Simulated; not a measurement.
# AlAs+ (quartet): inputs that go wrong at distance Al1–As2 = 2.773 Å

3 inputs are run for AlAs+ (quartet) as typed; the log has to tell whether the result can be used and what must change.

The runs use an electronic-structure code, Gaussian basis; the settings change from run to run.

16 further runs of the same task are left out: 2 for a known fault of the program, 13 that didn't finish, 1 set aside as unsound or not needed.

**1. What is computed**

The geometry derives from a PBE0/def2-TZVP stationary point (not a proven minimum). One bond is set to the value named and the two fragments are kept rigid. No spin-orbit coupling is included. 

2 atoms, charge 1, spin multiplicity 4.

Atoms are counted from 1 here; the program's logs count them from 0.

Bond lengths: Al1–As2 2.773 Å.

**2. Input 1**

Contents of in.yaml:

```yaml
crystal:
  periodic: [false, false, false]
  atoms:
    - {symbol: Al, position_ang: [0.000000, 0.000000, 0.000000]}
    - {symbol: As, position_ang: [0.000000, 0.000000, 2.773000]}
basis:
  gaussian: {orbitals: def2-SVP}
total_charge: 1
magnetization: {spin_polarized: false, initial_magnetization: 3}
correlation: {method: mp2, electrons: outside_noble_gas}
accuracy: high
scf: {max_iter: 3}
output: {forces: true}
```

Command:

```
dft run in.yaml --threads 1 --pin off --events-out ev --progress --plain --max-ram 2393MiB
```

Standard output:

```text
Error: invalid value for `basis.gaussian`: such a run doesn't read scf.max_iter; remove what it names
```

It took 0.03 s on 1 thread of Arm Neoverse V2, shared host.

What is wrong: The run was refused. The input holds a key that the program doesn't read here. To mend it, remove it or spell it as the reference does.

**3. Input 2**

Contents of in.yaml:

```yaml
crystal:
  periodic: [false, false, false]
  atoms:
    - {symbol: Al, position_ang: [0.000000, 0.000000, 0.000000]}
    - {symbol: As, position_ang: [0.000000, 0.000000, 2.773000]}
basis:
  gaussian: {orbitals: cc-pVDZ}
total_charge: 1
magnetization: {spin_polarized: false, initial_magnetization: 3}
correlation: {active_space: {window: {electrons: 40, orbitals: 30}}}
```

Launched as before.

Standard output:

```text
Functional definition: HF
  name "HF"
  cite "Fock, Z. Phys. 61, 126 (1930) doi:10.1007/BF01340294"
  parent pbe
  exchange = exact_x
  correlation = 0
511 factors; integrals over basis functions are off by at most 9.4e-4 eV
mean field evaluation 1: about -67370.1158 eV, gradient 8.3e0 eV
mean field evaluation 2: about -67370.1179 eV, gradient 8.3e0 eV
mean field evaluation 4: about -67370.8950 eV, gradient 1.1e0 eV
mean field evaluation 8: about -67370.9512 eV, gradient 1.9e-2 eV
mean field -67370.95124630 eV, -2475.8367926307 hartree, gradient 4.4e-6 eV, S^2 3.750000; 0 other end points of the search recorded, 0 dependent functions left out
reference -67370.95124630 eV, -2475.8367926307 hartree; 24, 21 occupied and 21, 24 virtual orbitals, 511 factors
Error: 40 electrons in 30 orbitals form no window around the highest filled level of the reference
```

It took 0.48 s on 1 thread of Arm Neoverse V2, shared host.

**Diagnosis.** The run stopped with an error. The active window can't be built from these electrons and orbitals. Fix: choose counts that fit the spin, the electrons and the basis.

**4. Input 3**

Contents of in.yaml:

```yaml
crystal:
  periodic: [false, false, false]
  atoms:
    - {symbol: Al, position_ang: [0.000000, 0.000000, 0.000000]}
    - {symbol: As, position_ang: [0.000000, 0.000000, 2.773000]}
basis:
  gaussian: {orbitals: def2-TZVPP, fitting: {mean_field: def2-universal-jkfit}}
total_charge: 1
magnetization: {spin_polarized: false, initial_magnetization: 3}
correlation: {method: ccsdtq, electrons: all}
output: {forces: true}
```

The command is unchanged.

Standard output:

```text
Functional definition: HF
  name "HF"
  cite "Fock, Z. Phys. 61, 126 (1930) doi:10.1007/BF01340294"
  parent pbe
  exchange = exact_x
  correlation = 0
394 factors; integrals over basis functions are off by at most 7.8e-1 eV
mean field evaluation 1: about -67370.8755 eV, gradient 1.1e1 eV
mean field evaluation 2: about -67371.4077 eV, gradient 9.4e0 eV
mean field evaluation 4: about -67371.7441 eV, gradient 7.2e-1 eV
mean field evaluation 8: about -67371.7701 eV, gradient 2.1e-6 eV
mean field evaluation 16: about -67367.9531 eV, gradient 8.9e0 eV
mean field evaluation 32: about -67367.3402 eV, gradient 2.4e-2 eV
mean field evaluation 64: about -67368.2036 eV, gradient 1.8e-3 eV
mean field -67371.77007437 eV, -2475.8668840071 hartree, gradient 2.1e-6 eV, S^2 3.750000; 0 other end points of the search recorded, 0 dependent functions left out
reference -67371.77007437 eV, -2475.8668840071 hartree; 24, 21 occupied and 66, 69 virtual orbitals, 394 factors
```

Wall time 99 s (1 thread of Arm Neoverse V2, shared host).

**Diagnosis.** The run was cut at its time limit. The job is too large for the time given. Cure: a smaller basis or space, or a lower level; a longer limit helps only where the log shows it near its end.

**5. How the runs ended**

```
input                      level                  ended                                                               cause    time
    1       MP2 on ROHF/def2-SVP                refused            the input holds a key that the program doesn't read here  0.03 s
    2      CASSCF(40,30)/cc-pVDZ    stopped by an error  the active window can't be built from these electrons and orbitals  0.48 s
    3  CCSDTQ on ROHF/def2-TZVPP  cut at its time limit                             the job is too large for the time given    99 s
```

1 refused, 1 stopped by an error, 1 cut at its time limit.
